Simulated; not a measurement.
# The nickel atom (triplet): density functionals in def2-QZVPP

Aim: run the nickel atom (triplet) with a set of functionals in one basis and compare levels, spin and time.

Method: def2-QZVPP, all electrons in the functionals, frozen cores in the correlation of double hybrids and RPA; program: unnamed code, Gaussian basis.

The runs, in order: SPW92, PBE, BLYP, revPBE, r2SCAN, B97M-V, PBE0, B3LYP, r2SCANh, r2SCAN0, BHLYP, CAM-B3LYP, wB97X-V, wB97M-V, HSE06, B2PLYP, PBE-QIDH.

### 1 The atom

A free atom, in its lowest state of this spin that the program finds.

1 atom, charge 0, spin multiplicity 3.

No dispersion term is added; B97M-V, wB97X-V, wB97M-V hold VV10 nonlocal correlation. B3LYP takes the VWN-RPA correlation. HSE06 is the plane-wave form.

### 2 SPW92 (unrestricted)

in.yaml reads:

```yaml
crystal:
  periodic: [false, false, false]
  atoms:
    - {symbol: Ni, position_ang: [0.000000, 0.000000, 0.000000]}
basis:
  gaussian: {orbitals: "def2-QZVPP.json"}
magnetization: {spin_polarized: true, initial_magnetization: 2}
hamiltonian: {xc: {name: SPW92}}
```

The run is started by

```console
$ dft run in.yaml --threads 1 --pin off --events-out ev --progress --plain --max-ram 2611MiB
```

What it wrote:

```text
Functional definition: SPW92
  name "SPW92"
  cite "Dirac, Proc. Camb. Phil. Soc. 26, 376 (1930) doi:10.1017/S0305004100016108"
  cite "Slater, Phys. Rev. 81, 385 (1951) doi:10.1103/PhysRev.81.385"
  cite "Perdew & Wang, Phys. Rev. B 45, 13244 (1992) doi:10.1103/PhysRevB.45.13244"
  exchange = slater_x
  correlation = pw_c
536 factors; their error is unknown
mean field evaluation 1: about -40966.3738 eV, gradient 4.9e1 eV
mean field evaluation 2: about -40384.9034 eV, gradient 3.1e2 eV
mean field evaluation 4: about -40963.6876 eV, gradient 5.3e1 eV
mean field evaluation 8: about -40970.5899 eV, gradient 9.5e0 eV
mean field evaluation 16: about -40970.7033 eV, gradient 4.3e-2 eV
mean field evaluation 32: about -40970.4182 eV, gradient 1.6e1 eV
mean field evaluation 64: about -40968.3056 eV, gradient 4.7e0 eV
mean field evaluation 96: about -40970.7033 eV, gradient 2.3e-2 eV
mean field evaluation 128: about -40970.7023 eV, gradient 6.8e-1 eV
mean field evaluation 160: about -40970.5597 eV, gradient 1.5e0 eV
mean field evaluation 192: about -40970.6881 eV, gradient 3.5e-1 eV
mean field -40970.70326366 eV, -1505.6455739994 hartree, gradient 6.5e-6 eV, S^2 2.000143; 4 other end points of the search recorded, 0 dependent functions left out
reference -40970.70329296 eV, -1505.6455750762 hartree; 15, 13 occupied and 85, 87 virtual orbitals, 536 factors
Total energy: -40970.70329296 eV, -1505.6455750762 hartree
```

It took 12 s on 1 thread of Intel Xeon, shared host.

From the report: ⟨S²⟩ of the determinant 2.000 (pure triplet: 2.00).

### 3 PBE (unrestricted)

in.yaml: that of step 2 with these lines changed.

```diff
@@ -7,2 +7,3 @@
 magnetization: {spin_polarized: true, initial_magnetization: 2}
-hamiltonian: {xc: {name: SPW92}}
+hamiltonian: {xc: {name: PBE}}
+output: {orbitals: {seedname: orbitals}}
```

Launched as before.

What it wrote (excerpt; [...] marks lines left out):

```text
Functional definition: PBE
  name "PBE"
  cite "Perdew, Burke & Ernzerhof, Phys. Rev. Lett. 77, 3865 (1996) doi:10.1103/PhysRevLett.77.3865"
  parent pbe
[...]
536 factors; their error is unknown
[...]
mean field -41036.80355376 eV, -1508.0747148562 hartree, gradient 7.3e-6 eV, S^2 2.000513; 7 other end points of the search recorded, 0 dependent functions left out
reference -41036.80358779 eV, -1508.0747161068 hartree; 15, 13 occupied and 85, 87 virtual orbitals, 536 factors
Total energy: -41036.80358779 eV, -1508.0747161068 hartree
```

Run time: 20 s. Hardware: 1 thread of Intel Xeon, shared host.

From the report: ⟨S²⟩ of the determinant 2.001 (pure triplet: 2.00).

### 4 BLYP (unrestricted)

in.yaml: that of step 3 with these lines changed.

```diff
@@ -7,3 +7,2 @@
 magnetization: {spin_polarized: true, initial_magnetization: 2}
-hamiltonian: {xc: {name: PBE}}
-output: {orbitals: {seedname: orbitals}}
+hamiltonian: {xc: {name: BLYP}}
```

Same command.

What it wrote (excerpt; [...] marks lines left out):

```text
Functional definition: BLYP
  name "BLYP"
  cite "Becke, Phys. Rev. A 38, 3098 (1988) doi:10.1103/PhysRevA.38.3098"
  cite "Lee, Yang & Parr, Phys. Rev. B 37, 785 (1988) doi:10.1103/PhysRevB.37.785"
[...]
536 factors; their error is unknown
[...]
mean field -41045.97042553 eV, -1508.4115911801 hartree, gradient 1.1e-6 eV, S^2 2.000733; 9 other end points of the search recorded, 0 dependent functions left out
reference -41045.97062904 eV, -1508.4115986591 hartree; 15, 13 occupied and 85, 87 virtual orbitals, 536 factors
Total energy: -41045.97062904 eV, -1508.4115986591 hartree
```

It took 22 s on 1 thread of Intel Xeon, shared host.

From the report: ⟨S²⟩ of the determinant 2.001 (pure triplet: 2.00).

### 5 revPBE (unrestricted)

in.yaml: that of step 4 with these lines changed.

```diff
@@ -7,2 +7,2 @@
 magnetization: {spin_polarized: true, initial_magnetization: 2}
-hamiltonian: {xc: {name: BLYP}}
+hamiltonian: {xc: {name: revPBE}}
```

Same command.

What it wrote (excerpt; [...] marks lines left out):

```text
Functional definition: revPBE
  name "revPBE"
  cite "Zhang & Yang, Phys. Rev. Lett. 80, 890 (1998) doi:10.1103/PhysRevLett.80.890"
  cite "Perdew, Burke & Ernzerhof, Phys. Rev. Lett. 77, 3865 (1996) doi:10.1103/PhysRevLett.77.3865"
[...]
536 factors; their error is unknown
[...]
mean field -41040.79290294 eV, -1508.2213207346 hartree, gradient 2.2e-6 eV, S^2 2.000718; 14 other end points of the search recorded, 0 dependent functions left out
reference -41040.79294368 eV, -1508.2213222318 hartree; 15, 13 occupied and 85, 87 virtual orbitals, 536 factors
Total energy: -41040.79294368 eV, -1508.2213222318 hartree
```

Wall time 29 s (1 thread of Intel Xeon, shared host).

From the report: ⟨S²⟩ of the determinant 2.001 (pure triplet: 2.00).

### 6 r2SCAN (unrestricted)

in.yaml: that of step 5 with these lines changed.

```diff
@@ -7,2 +7,2 @@
 magnetization: {spin_polarized: true, initial_magnetization: 2}
-hamiltonian: {xc: {name: revPBE}}
+hamiltonian: {xc: {name: r2SCAN}}
```

Same command.

What it wrote (excerpt; [...] marks lines left out):

```text
Functional definition: r2SCAN
  name "r2SCAN"
  cite "Furness, Kaplan, Ning, Perdew & Sun, J. Phys. Chem. Lett. 11, 8208 (2020) doi:10.1021/acs.jpclett.0c02405"
  cite "Furness, Kaplan, Ning, Perdew & Sun, J. Phys. Chem. Lett. 11, 9248 (2020) doi:10.1021/acs.jpclett.0c03077"
  parent r2scan
[...]
536 factors; their error is unknown
[...]
mean field -41042.66930572 eV, -1508.2902772648 hartree, gradient 3.0e-6 eV, S^2 2.004196; 23 other end points of the search recorded, 0 dependent functions left out
reference -41042.66932478 eV, -1508.2902779651 hartree; 15, 13 occupied and 85, 87 virtual orbitals, 536 factors
Total energy: -41042.66932478 eV, -1508.2902779651 hartree
```

Wall time 76 s (1 thread of Intel Xeon, shared host).

From the report: ⟨S²⟩ of the determinant 2.004 (pure triplet: 2.00).

### 7 B97M-V (unrestricted)

in.yaml: that of step 6 with these lines changed.

```diff
@@ -7,2 +7,2 @@
 magnetization: {spin_polarized: true, initial_magnetization: 2}
-hamiltonian: {xc: {name: r2SCAN}}
+hamiltonian: {xc: {name: B97M-V}}
```

The command is unchanged.

What it wrote (excerpt; [...] marks lines left out):

```text
Functional definition: B97M-V
  name "B97M-V"
  cite "Mardirossian & Head-Gordon, J. Chem. Phys. 142, 074111 (2015) doi:10.1063/1.4907719"
  cite "Becke, J. Chem. Phys. 107, 8554 (1997) doi:10.1063/1.475007"
  cite "Vydrov & Van Voorhis, J. Chem. Phys. 133, 244103 (2010) doi:10.1063/1.3521275"
  # Of w^i u^j: cxij and so on, Table III.
[...]
  gx(w, u) = cx00 + cx01*u + cx02*u^2 + (cx10 + cx11*u)*w
  gss(w, u) = css00 + css02*u^2 + css10*w + (css32*w^3 + css42*w^4)*u^2
  gos(w, u) = cos00 + cos01*u + cos03*u^3 + cos10*w + cos32*w^3*u^2
[...]
      + integral(e_c_pw_mod_opposite_spin*gos(b97_w_opposite, b97_u_opposite)) + vv10(b, c)
536 factors; their error is unknown
[...]
mean field -41034.46409187 eV, -1507.9887412175 hartree, gradient 2.8e-6 eV, S^2 2.003707; 6 other end points of the search recorded, 0 dependent functions left out
reference -41034.46413492 eV, -1507.9887427994 hartree; 15, 13 occupied and 85, 87 virtual orbitals, 536 factors
Total energy: -41034.46413492 eV, -1507.9887427994 hartree
```

Wall time 52 s (1 thread of Intel Xeon, shared host); peak memory 0.25 GiB.

From the report: ⟨S²⟩ of the determinant 2.004 (pure triplet: 2.00).

### 8 PBE0 (unrestricted)

in.yaml: that of step 7 with these lines changed.

```diff
@@ -7,2 +7,3 @@
 magnetization: {spin_polarized: true, initial_magnetization: 2}
-hamiltonian: {xc: {name: B97M-V}}
+hamiltonian: {xc: {name: PBE0}}
+output: {orbitals: {seedname: orbitals}}
```

The command is unchanged.

What it wrote (excerpt; [...] marks lines left out):

```text
Functional definition: PBE0
  name "PBE0"
  cite "Adamo & Barone, J. Chem. Phys. 110, 6158 (1999) doi:10.1063/1.478522"
  cite "Perdew, Burke & Ernzerhof, Phys. Rev. Lett. 77, 3865 (1996) doi:10.1103/PhysRevLett.77.3865"
  parent pbe
[...]
642 factors; their error is unknown
[...]
mean field -41036.79364272 eV, -1508.0743506323 hartree, gradient 5.1e-6 eV, S^2 2.000404; 14 other end points of the search recorded, 0 dependent functions left out
reference -41036.79367019 eV, -1508.0743516416 hartree; 15, 13 occupied and 85, 87 virtual orbitals, 642 factors
Total energy: -41036.79367019 eV, -1508.0743516416 hartree
```

Run time: 32 s. Hardware: 1 thread of Intel Xeon, shared host.

From the report: ⟨S²⟩ of the determinant 2.000 (pure triplet: 2.00).

### 9 B3LYP (unrestricted)

in.yaml: that of step 8 with these lines changed.

```diff
@@ -7,3 +7,2 @@
 magnetization: {spin_polarized: true, initial_magnetization: 2}
-hamiltonian: {xc: {name: PBE0}}
-output: {orbitals: {seedname: orbitals}}
+hamiltonian: {xc: {name: B3LYP}}
```

Same command.

What it wrote (excerpt; [...] marks lines left out):

```text
Functional definition: B3LYP
  name "B3LYP"
  cite "Stephens, Devlin, Chabalowski & Frisch, J. Phys. Chem. 98, 11623 (1994) doi:10.1021/j100096a001"
  cite "Becke, Phys. Rev. A 38, 3098 (1988) doi:10.1103/PhysRevA.38.3098"
  cite "Lee, Yang & Parr, Phys. Rev. B 37, 785 (1988) doi:10.1103/PhysRevB.37.785"
  cite "Vosko, Wilk & Nusair, Can. J. Phys. 58, 1200 (1980) doi:10.1139/p80-159"
[...]
631 factors; their error is unknown
[...]
mean field -41044.66019929 eV, -1508.3634412539 hartree, gradient 5.3e-6 eV, S^2 2.000340; 8 other end points of the search recorded, 0 dependent functions left out
reference -41044.66035760 eV, -1508.3634470720 hartree; 15, 13 occupied and 85, 87 virtual orbitals, 631 factors
Total energy: -41044.66035760 eV, -1508.3634470720 hartree
```

It took 20 s on 1 thread of Intel Xeon, shared host.

From the report: ⟨S²⟩ of the determinant 2.000 (pure triplet: 2.00).

### 10 r2SCANh (unrestricted)

in.yaml: that of step 9 with these lines changed.

```diff
@@ -7,2 +7,2 @@
 magnetization: {spin_polarized: true, initial_magnetization: 2}
-hamiltonian: {xc: {name: B3LYP}}
+hamiltonian: {xc: {name: r2SCANh}}
```

Same command.

What it wrote (excerpt; [...] marks lines left out):

```text
Functional definition: r2SCANh
  name "r2SCANh"
  cite "Bursch, Neugebauer, Ehlert & Grimme, J. Chem. Phys. 156, 134105 (2022) doi:10.1063/5.0086040"
  cite "Furness, Kaplan, Ning, Perdew & Sun, J. Phys. Chem. Lett. 11, 8208 (2020) doi:10.1021/acs.jpclett.0c02405"
  cite "Furness, Kaplan, Ning, Perdew & Sun, J. Phys. Chem. Lett. 11, 9248 (2020) doi:10.1021/acs.jpclett.0c03077"
  parent r2scan
[...]
548 factors; their error is unknown
[...]
mean field -41042.13748395 eV, -1508.2707331750 hartree, gradient 1.4e-6 eV, S^2 2.003122; 9 other end points of the search recorded, 0 dependent functions left out
reference -41042.13750143 eV, -1508.2707338178 hartree; 15, 13 occupied and 85, 87 virtual orbitals, 548 factors
Total energy: -41042.13750143 eV, -1508.2707338178 hartree
```

It took 56 s on 1 thread of Intel Xeon, shared host; peak memory 0.26 GiB.

From the report: ⟨S²⟩ of the determinant 2.003 (pure triplet: 2.00).

[end of part 1 of 2]
